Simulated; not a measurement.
# Rh: sliding across a plane, part 2 of 2

The task, for Rh: slide the crystal rigidly across a (1 1 1) plane.

DFT PBE, scalar-relativistic, plane waves, PAW. Earlier steps stand in the parts before.

## Step 11: Point f = 0.250

Input file input.yaml:

```yaml
crystal:
  lattice:
    - [1.90155, -1.90155, 0.0]
    - [1.90155, 0.0, -1.90155]
    - [8.556975, 7.1308125, 7.1308125]
  atoms:
    - { symbol: Rh, position: [0.6458375, 0.6458375, 0.0833166667] }
    - { symbol: Rh, position: [-0.2291625, -0.2291625, 0.91665] }
    - { symbol: Rh, position: [0.2708375, 0.2708375, 0.2499833333] }
    - { symbol: Rh, position: [0.5208375, 0.5208375, 0.5833166667] }
    - { symbol: Rh, position: [-0.1041625, -0.1041625, 0.41665] }
    - { symbol: Rh, position: [0.1458375, 0.1458375, 0.7499833333] }
basis:
  ecutwfc: 420
kpoints:
  mp_grid: { grid: [20, 20, 4] }
hamiltonian:
  xc: pbe
scf:
  occupations: { method: gaussian, width: 0.15 }
output:
  forces: true
  stress: true
  eigenvalues: true
```

Started as:

```sh
$ dft run input.yaml --threads 2 --pin off --max-ram 5120MiB --backend cpu --events-out ev --progress --plain --runs-dir out
```

What it wrote, shortened:

```text
[...]
SCF converged after 8 iterations
Free energy (F): -38416.526271 eV
[...]
E sigma→0 (E₀):  -38416.484170 eV
Entropy (-TS):   -0.084203 eV (-14.034 meV/atom)
Fermi energy:    22.405883 eV
[...]
--- Forces (eV/Å), atoms counted from 1 ---
  atom   1  Rh     1.83210800     2.05352064     2.05352064
  atom   2  Rh    -1.83210800    -2.05352064    -2.05352064
  atom   3  Rh    -0.09599669     0.00244151     0.00244151
  atom   4  Rh    -0.04145218    -0.08749279    -0.08749279
  atom   5  Rh     0.04145218     0.08749279     0.08749279
  atom   6  Rh     0.09599669    -0.00244151    -0.00244151
[...]
--- Stress (GPa, compression-positive) ---
        9.454758       3.996941       3.996941
        3.996938      12.309944       6.331839
        3.996938       6.331839      12.309944
  P = ⅓ Tr σ = 11.3582 GPa (113.582 kbar)
--- Band table (eV; the first three rows and the last of 432) ---
[...]
```

It took 45 s on 2 threads of Arm Neoverse V2, shared host; peak memory 1.5 GiB.

## Step 12: Changed: same input

input.yaml: that of step 11 with these lines changed.

```diff
@@ -22,3 +22,3 @@
   forces: true
+  eigenvalues: true
   stress: true
-  eigenvalues: true
```

Started as:

```sh
$ dft run input.yaml --threads 2 --pin off --max-ram 5120MiB --backend cpu --events-out ev --progress --plain --runs-dir out
```

What it wrote, shortened:

```text
Warning: RAYON_NUM_THREADS=2 ignored (pool sized by the plan → 2); use --threads N
[...]
[... 3 set-up lines as earlier in the session ...]
[...]
Crystal: 6 atoms, lattice volume = 82.510 Å³
Basis set: ecut = 420 eV, 1639 PW (Γ), exchange–correlation on 36×36×180 points (8 copies of the dense FFT grid, shifted against one another)
[...]
  atom   3  Rh    -0.09599669     0.00244151     0.00244151
  atom   4  Rh    -0.04145218    -0.08749279    -0.08749279
  atom   5  Rh     0.04145218     0.08749279     0.08749279
  atom   6  Rh     0.09599669    -0.00244151    -0.00244151
[...]
--- Stress (GPa, compression-positive) ---
        9.454758       3.996941       3.996941
        3.996938      12.309944       6.331839
        3.996938       6.331839      12.309944
  P = ⅓ Tr σ = 11.3582 GPa (113.582 kbar)
--- Band table (eV; the first three rows and the last of 432) ---
[...]
```

It took 45 s on 2 threads of Arm Neoverse V2, shared host; peak memory 1.5 GiB.

| run | ending | energy change | pressure (GPa) | gap (eV) | force (eV/Å) | cycles | time |
| --- | --- | --- | --- | --- | --- | --- | --- |
| step 11 | converged | 0 | 11.4 | 0.00 | 3.43 | 8 | 45 s |
| variant | converged | 0.0 meV/atom | 11.4 | 0.00 | 3.43 | 8 | 45 s |

Energy and cycle count are those of the reference, so the change (incidental keys) left the result and the number of cycles as they were.

## Step 13: Point f = 0.417

Input file input.yaml:

```yaml
crystal:
  lattice:
    - [1.90155, -1.90155, 0.0]
    - [1.90155, 0.0, -1.90155]
    - [9.19095177, 6.813824115, 6.813824115]
  atoms:
    - { symbol: Rh, position: [0.6319486117, 0.6319486117, 0.0833166667] }
    - { symbol: Rh, position: [-0.381968055, -0.381968055, 0.91665] }
    - { symbol: Rh, position: [0.2291652783, 0.2291652783, 0.2499833333] }
    - { symbol: Rh, position: [0.4235986117, 0.4235986117, 0.5833166667] }
    - { symbol: Rh, position: [-0.173618055, -0.173618055, 0.41665] }
    - { symbol: Rh, position: [0.0208152783, 0.0208152783, 0.7499833333] }
basis:
  ecutwfc: 420
kpoints:
  mp_grid: { grid: [20, 20, 4] }
hamiltonian:
  xc: pbe
scf:
  occupations: { method: gaussian, width: 0.15 }
output:
  forces: true
  stress: true
  eigenvalues: true
```

Started as:

```sh
$ dft run input.yaml --threads 2 --pin off --max-ram 5120MiB --backend cpu --events-out ev --progress --plain --runs-dir out
```

What it wrote, shortened:

```text
Warning: RAYON_NUM_THREADS=2 ignored (pool sized by the plan → 2); use --threads N
[...]
[... 3 set-up lines as earlier in the session ...]
[...]
Crystal: 6 atoms, lattice volume = 82.510 Å³
Basis set: ecut = 420 eV, 1643 PW (Γ), exchange–correlation on 36×36×180 points (8 copies of the dense FFT grid, shifted against one another)
[...]
  atom   3  Rh     0.03378836    -0.05937558    -0.05937558
  atom   4  Rh    -0.11430436    -0.04815115    -0.04815115
  atom   5  Rh     0.11430436     0.04815115     0.04815115
  atom   6  Rh    -0.03378836     0.05937558     0.05937558
[...]
--- Stress (GPa, compression-positive) ---
       13.571978       5.312250       5.312250
        5.312254      10.275023       3.680361
        5.312254       3.680361      10.275023
  P = ⅓ Tr σ = 11.3740 GPa (113.740 kbar)
--- Band table (eV; the first three rows and the last of 432) ---
[...]
```

Run time: 45 s. Hardware: 2 threads of Arm Neoverse V2, shared host; peak memory 1.5 GiB.

## Step 14: A further run, with the input changed

input.yaml: that of step 13 with these lines changed.

```diff
@@ -20,5 +20,6 @@
   occupations: { method: gaussian, width: 0.15 }
+  max_iter: 3
 output:
   forces: true
+  eigenvalues: true
   stress: true
-  eigenvalues: true
```

Started as:

```sh
$ dft run input.yaml --threads 2 --pin off --max-ram 5120MiB --backend cpu --events-out ev --progress --plain --runs-dir out
```

What it wrote:

```text
Warning: RAYON_NUM_THREADS=2 ignored (pool sized by the plan → 2); use --threads N
Engine: dft, aarch64-unknown-linux-gnu
[... 3 set-up lines as earlier in the session ...]
  parameter kappa = 0.804
  parameter beta = 0.06672455060314922
  exchange = pbe_x(kappa = kappa, mu = beta*pi^2/3)
  correlation = pbe_c(beta = beta)
Crystal: 6 atoms, lattice volume = 82.510 Å³
Basis set: ecut = 420 eV, 1643 PW (Γ), exchange–correlation on 36×36×180 points (8 copies of the dense FFT grid, shifted against one another)
Bands: 62, of which v1, the nominal top of the filled ones, is band 51 counted from 1 (50 counted from 0)
[... 1 set-up line as earlier in the session ...]
Space group: C2/m (ITA 12), of the structure as read, at distance tolerance 4.4e-5 Å
k-points: 432 of 1600
Non-local potential: Rh, projectors of the file, l = 0: 3, l = 1: 2, l = 2: 2, l = 3: 1
PAW form: soft (Blöchl's): semilocal exchange-correlation on the pseudo side does not see the compensation charge
PAW one-centre angular grid: Rh, 590 points (default); XC on 64 Gauss nodes
Initial density: superposition of atomic densities (neutral atoms: chi_scale 0, normalization atom), corrected by the library's trained network
Initial wavefunctions: pseudopotential atomic-orbital guess
Functional: x = pbe(κ = 0.804, μ = 0.2195149727645171), c = pbe(β = 0.06672455060314922)
SCF iter   1: F=—  HF=-38416.590622 eV  |F-HF|=—  |Δ(HF+E_count)|=         —  Δρ=2.37e-2  dr2=5.24e0  ethr=1.77e-3  ⟨swp⟩=4.8  Hψ=218488  notcnv=0
preconditioner: auto → Kerker (q_TF=auto, 2.826 Å⁻¹)  [metal: Δε(μ)=0.001 eV  Ē_g=6.900 eV  σ=0.150 eV  W_gap=0.00  n_scr=32 (ndim 8)  ℏωp=30.0 eV  f_vac=0.000  D(μ)=7.74/eV (n_scr^D=94)]
SCF iter   2: F=—  HF=-38416.547654 eV  |F-HF|=—  |Δ(HF+E_count)|=   4.30e-2  Δρ=1.11e-2  dr2=1.66e0  ethr=1.77e-3  ⟨swp⟩=4.0  Hψ=130311  notcnv=0
SCF iter   3: F=—  HF=-38416.526635 eV  |F-HF|=—  |Δ(HF+E_count)|=   2.10e-2  Δρ=2.01e-3  dr2=9.74e-2  ethr=1.63e-3  ⟨swp⟩=4.2  Hψ=130229  notcnv=0
Error: did not converge after 3 iterations: dr2 = 9.74e-2 (threshold 1.00e-7), under the density mixer `msr1`, which `scf.mixing.algorithm: auto` chose by the deck's other keys (type `scf.mixing.algorithm: msr1` to keep it); raise `scf.max_iter`, which need not help a stalled SCF, or adjust the mixing (`scf.mixing`) or, under a smearing, its width (`scf.occupations.width`, in either direction: another width is another result); this SCF holds its density and magnetisation to the symmetry operations that it keeps, and cannot end on a state that breaks one of them: if the state sought breaks one, re-run with `crystal.symmetry.detect: false`, without `crystal.symmetry.time_reversal: true`, on a non-collinear deck whose state breaks time reversal, with `crystal.symmetry.time_reversal: false` beside it (there exact exchange or a DFT+U term alone can polarise the run; a magnetic state wants starting moments), where the deck allows it (that run may end on another state, and need not converge either); this run sums exchange and correlation on more points than the dense box has (`basis.xc_grid`), where a deck that converges on the dense box may not converge: try another level (where the key is left out runs that use forces, runs that use the stress, dielectric runs by a finite field, finite-displacement phonons, runs of phonons.displacement_patterns under a GGA or a meta-GGA, phonons by method: dfpt, dielectric runs by the response, runs on support functions, runs on PAW files under a meta-GGA or a hybrid on one, runs at kind: all_electron or under a hybrid on a GGA, runs under a text's formulas of a gradient, and runs on PAW files that evaluate rPW86 or Becke's exchange or LYP's correlation can take a finer level, which can go by the root key accuracy; a number is taken as typed), or, where it is served, `1`, the dense box, on which forces and the stress change with where the atoms sit on the grid; a lower level also moves a field's Born charges, by the response (dielectric, § Limitations, in the input reference) or by a finite field; under a meta-GGA, try another mixer (`scf.mixing.algorithm: anderson` or `broyden`); mind that the stability of the state on which such a run converges can go unchecked at the default of `scf.lower_state_search`; see `basis.xc_grid`, Limitations — the other mixer that `auto` picks from is left to try (`scf.mixing.algorithm: broyden`); it can need more iterations, either can converge an SCF that the other leaves open, and the two can end on different states; the input reference at `scf.mixing.algorithm` says more, and from which start to try it
```

Wall time 49 s (2 threads of Arm Neoverse V2, shared host); peak memory 1.4 GiB.

Convergence of the two runs. The quantity is the density residual dr2, in eV.

| cycle | this run | step 13 |
| --- | --- | --- |
| 1 | 5.24 | 5.24 |
| 2 | 1.66 | 1.66 |
| 3 | 0.0974 | 0.1 |
| 4 | - | 0.00227 |
| 5 | - | 5.2e-5 |
| 6 | - | 6.3e-6 |
| 7 | - | 7.9e-7 |
| 8 | - | 4.0e-8 |

## Step 15: Why it ended so

After 3 cycles the loop was ended unconverged. The density residual dr2 fell from 5.24 to 0.0974 eV (threshold 1.0e-7) and was still falling. Its numbers are not properties of the system.

Look at the input: scf.max_iter is 3. The limit on iterations ended the loop before it was done.

What to do: delete scf.max_iter (the default then holds).

## Step 16: At f = 0.583

Input file input.yaml:

```yaml
crystal:
  lattice:
    - [1.90155, -1.90155, 0.0]
    - [1.90155, 0.0, -1.90155]
    - [9.82454823, 6.497025885, 6.497025885]
  atoms:
    - { symbol: Rh, position: [0.618068055, 0.618068055, 0.0833166667] }
    - { symbol: Rh, position: [-0.534681945, -0.534681945, 0.91665] }
    - { symbol: Rh, position: [0.187518055, 0.187518055, 0.2499833333] }
    - { symbol: Rh, position: [0.326418055, 0.326418055, 0.5833166667] }
    - { symbol: Rh, position: [-0.243031945, -0.243031945, 0.41665] }
    - { symbol: Rh, position: [-0.104131945, -0.104131945, 0.7499833333] }
basis:
  ecutwfc: 420
kpoints:
  mp_grid: { grid: [20, 20, 4] }
hamiltonian:
  xc: pbe
scf:
  occupations: { method: gaussian, width: 0.15 }
output:
  forces: true
  stress: true
  eigenvalues: true
```

Started as:

```sh
$ dft run input.yaml --threads 2 --pin off --max-ram 5120MiB --backend cpu --events-out ev --progress --plain --runs-dir out
```

What it wrote, shortened:

```text
Warning: RAYON_NUM_THREADS=2 ignored (pool sized by the plan → 2); use --threads N
[...]
[... 3 set-up lines as earlier in the session ...]
[...]
Crystal: 6 atoms, lattice volume = 82.510 Å³
Basis set: ecut = 420 eV, 1643 PW (Γ), exchange–correlation on 36×36×180 points (8 copies of the dense FFT grid, shifted against one another)
[...]
  atom   3  Rh    -0.03682195     0.02604893     0.02604893
  atom   4  Rh    -0.01085362     0.03218991     0.03218991
  atom   5  Rh     0.01085362    -0.03218991    -0.03218991
  atom   6  Rh     0.03682195    -0.02604893    -0.02604893
[...]
--- Stress (GPa, compression-positive) ---
       10.433407       1.161797       1.161797
        1.161796       5.314008      -0.388776
        1.161796      -0.388776       5.314008
  P = ⅓ Tr σ = 7.0205 GPa (70.205 kbar)
--- Band table (eV; the first three rows and the last of 432) ---
[...]
```

Wall time 48 s (2 threads of Arm Neoverse V2, shared host); peak memory 1.5 GiB.

## Step 17: Variant: preconditioner resta

input.yaml: that of step 16 with these lines changed.

```diff
@@ -20,5 +20,6 @@
   occupations: { method: gaussian, width: 0.15 }
+  mixing: { preconditioner: resta }
 output:
   forces: true
+  eigenvalues: true
   stress: true
-  eigenvalues: true
```

Started as:

```sh
$ dft run input.yaml --threads 2 --pin off --max-ram 5120MiB --backend cpu --events-out ev --progress --plain --runs-dir out
```

What it wrote, shortened:

```text
Warning: RAYON_NUM_THREADS=2 ignored (pool sized by the plan → 2); use --threads N
[...]
[... 3 set-up lines as earlier in the session ...]
[...]
Crystal: 6 atoms, lattice volume = 82.510 Å³
Basis set: ecut = 420 eV, 1643 PW (Γ), exchange–correlation on 36×36×180 points (8 copies of the dense FFT grid, shifted against one another)
[...]
  atom   3  Rh    -0.03681713     0.02605099     0.02605099
  atom   4  Rh    -0.01084782     0.03219615     0.03219615
  atom   5  Rh     0.01084782    -0.03219615    -0.03219615
  atom   6  Rh     0.03681713    -0.02605099    -0.02605099
[...]
--- Stress (GPa, compression-positive) ---
       10.433365       1.161799       1.161799
        1.161800       5.313993      -0.388763
        1.161800      -0.388763       5.313993
  P = ⅓ Tr σ = 7.0205 GPa (70.205 kbar)
--- Band table (eV; the first three rows and the last of 432) ---
[...]
```

It took 61 s on 2 threads of Arm Neoverse V2, shared host; peak memory 1.4 GiB.

| run | ending | energy change | pressure (GPa) | gap (eV) | force (eV/Å) | cycles | time |
| --- | --- | --- | --- | --- | --- | --- | --- |
| step 16 | converged | 0 | 7.0 | 0.00 | 1.03 | 8 | 48 s |
| variant | converged | 0.0 meV/atom | 7.0 | 0.00 | 1.03 | 12 | 61 s |

Same state: the changed mixing leaves the energy within 0.5 meV/atom. Cost: 12 SCF cycles against 8.

## Step 18: f = 0.750

Input file input.yaml:

```yaml
crystal:
  lattice:
    - [1.90155, -1.90155, 0.0]
    - [1.90155, 0.0, -1.90155]
    - [10.458525, 6.1800375, 6.1800375]
  atoms:
    - { symbol: Rh, position: [0.6041791667, 0.6041791667, 0.0833166667] }
    - { symbol: Rh, position: [-0.6874875, -0.6874875, 0.91665] }
    - { symbol: Rh, position: [0.1458458333, 0.1458458333, 0.2499833333] }
    - { symbol: Rh, position: [0.2291791667, 0.2291791667, 0.5833166667] }
    - { symbol: Rh, position: [-0.3124875, -0.3124875, 0.41665] }
    - { symbol: Rh, position: [-0.2291541667, -0.2291541667, 0.7499833333] }
basis:
  ecutwfc: 420
kpoints:
  mp_grid: { grid: [20, 20, 4] }
hamiltonian:
  xc: pbe
scf:
  occupations: { method: gaussian, width: 0.15 }
output:
  forces: true
  stress: true
  eigenvalues: true
```

Started as:

```sh
$ dft run input.yaml --threads 2 --pin off --max-ram 5120MiB --backend cpu --events-out ev --progress --plain --runs-dir out
```

What it wrote, shortened:

```text
[...]
SCF converged after 7 iterations
Free energy (F): -38417.180292 eV
[...]
E sigma→0 (E₀):  -38417.133397 eV
Entropy (-TS):   -0.093790 eV (-15.632 meV/atom)
Fermi energy:    22.396268 eV
[...]
--- Forces (eV/Å), atoms counted from 1 ---
  atom   1  Rh    -0.03764665     0.40608795     0.40608795
  atom   2  Rh     0.03764665    -0.40608795    -0.40608795
  atom   3  Rh     0.06789602    -0.02239950    -0.02239950
  atom   4  Rh     0.00633569     0.02324626     0.02324626
  atom   5  Rh    -0.00633569    -0.02324626    -0.02324626
  atom   6  Rh    -0.06789602     0.02239950     0.02239950
[...]
--- Stress (GPa, compression-positive) ---
        5.799573       0.318060       0.318060
        0.318057       7.071743       0.382458
        0.318057       0.382458       7.071743
  P = ⅓ Tr σ = 6.6477 GPa (66.477 kbar)
--- Band table (eV; the first three rows and the last of 432) ---
[...]
```

It took 43 s on 2 threads of Arm Neoverse V2, shared host; peak memory 1.5 GiB.

## Step 19: At f = 0.917

Input file input.yaml:

```yaml
crystal:
  lattice:
    - [1.90155, -1.90155, 0.0]
    - [1.90155, 0.0, -1.90155]
    - [11.09250177, 5.863049115, 5.863049115]
  atoms:
    - { symbol: Rh, position: [0.5902902783, 0.5902902783, 0.0833166667] }
    - { symbol: Rh, position: [-0.840293055, -0.840293055, 0.91665] }
    - { symbol: Rh, position: [0.1041736117, 0.1041736117, 0.2499833333] }
    - { symbol: Rh, position: [0.1319402783, 0.1319402783, 0.5833166667] }
    - { symbol: Rh, position: [-0.381943055, -0.381943055, 0.41665] }
    - { symbol: Rh, position: [-0.3541763883, -0.3541763883, 0.7499833333] }
basis:
  ecutwfc: 420
kpoints:
  mp_grid: { grid: [20, 20, 4] }
hamiltonian:
  xc: pbe
scf:
  occupations: { method: gaussian, width: 0.15 }
output:
  forces: true
  stress: true
  eigenvalues: true
```

Started as:

```sh
$ dft run input.yaml --threads 2 --pin off --max-ram 5120MiB --backend cpu --events-out ev --progress --plain --runs-dir out
```

What it wrote, shortened:

```text
[...]
SCF converged after 7 iterations
Free energy (F): -38417.238418 eV
[...]
E sigma→0 (E₀):  -38417.194966 eV
Entropy (-TS):   -0.086905 eV (-14.484 meV/atom)
Fermi energy:    22.381963 eV
[...]
--- Forces (eV/Å), atoms counted from 1 ---
  atom   1  Rh     0.48676482     0.07384978     0.07384978
  atom   2  Rh    -0.48676482    -0.07384978    -0.07384978
  atom   3  Rh     0.04558966    -0.02402578    -0.02402578
  atom   4  Rh    -0.03048874     0.01915854     0.01915854
  atom   5  Rh     0.03048874    -0.01915854    -0.01915854
  atom   6  Rh    -0.04558966     0.02402578     0.02402578
[...]
--- Stress (GPa, compression-positive) ---
        8.399008       1.272158       1.272158
        1.272159       5.399296      -1.206453
        1.272159      -1.206453       5.399296
  P = ⅓ Tr σ = 6.3992 GPa (63.992 kbar)
--- Band table (eV; the first three rows and the last of 432) ---
[...]
```

Run time: 42 s. Hardware: 2 threads of Arm Neoverse V2, shared host; peak memory 1.5 GiB.

## Step 20: All points together

The scan, with free energies counted from the undisturbed cell:

| f | γ (mJ/m²) | shear traction (GPa) |
| --- | --- | --- |
| 0.000 | 0 | 0.0 |
| 0.083 | 443 | 22.5 |
| 0.167 | 1487 | 25.2 |
| 0.250 | 2104 | 7.5 |
| 0.333 | 2226 | 0.0 |
| 0.417 | 2111 | -7.3 |
| 0.500 | 1511 | -23.5 |
| 0.583 | 594 | -19.2 |
| 0.667 | 220 | 0.0 |
| 0.750 | 431 | 7.4 |
| 0.833 | 564 | -2.0 |
| 0.917 | 282 | -10.7 |

## Step 21: Outcome

What follows sums up all 2 parts.

| quantity | value |
| --- | --- |
| highest fault energy sampled | 2226 mJ/m² at f = 0.333 |
| largest shear traction sampled | 25.2 GPa |
| step 8, run with starting moments, mp_grid.grid [7, 7, 1], spin_polarized true (against step 7) | -35.1 meV/atom; the pressure goes from 6.2 to 5.5 GPa; the largest force goes from 0.13 to 0.10 eV/Å |
| step 12, run with same input (against step 11) | 0.0 meV/atom |
| step 14, run with max_iter 3 (against step 13) | not converged, 3 SCF cycles |
| step 17, run with preconditioner resta (against step 16) | 0.0 meV/atom |

Of the points run, the one at f = 0.333 is highest, 2226 mJ/m². A dip at f = 0.667 (220 mJ/m²) marks a possible metastable fault. Nothing is relaxed, so these energies are upper bounds; letting the layers move apart would lower them.
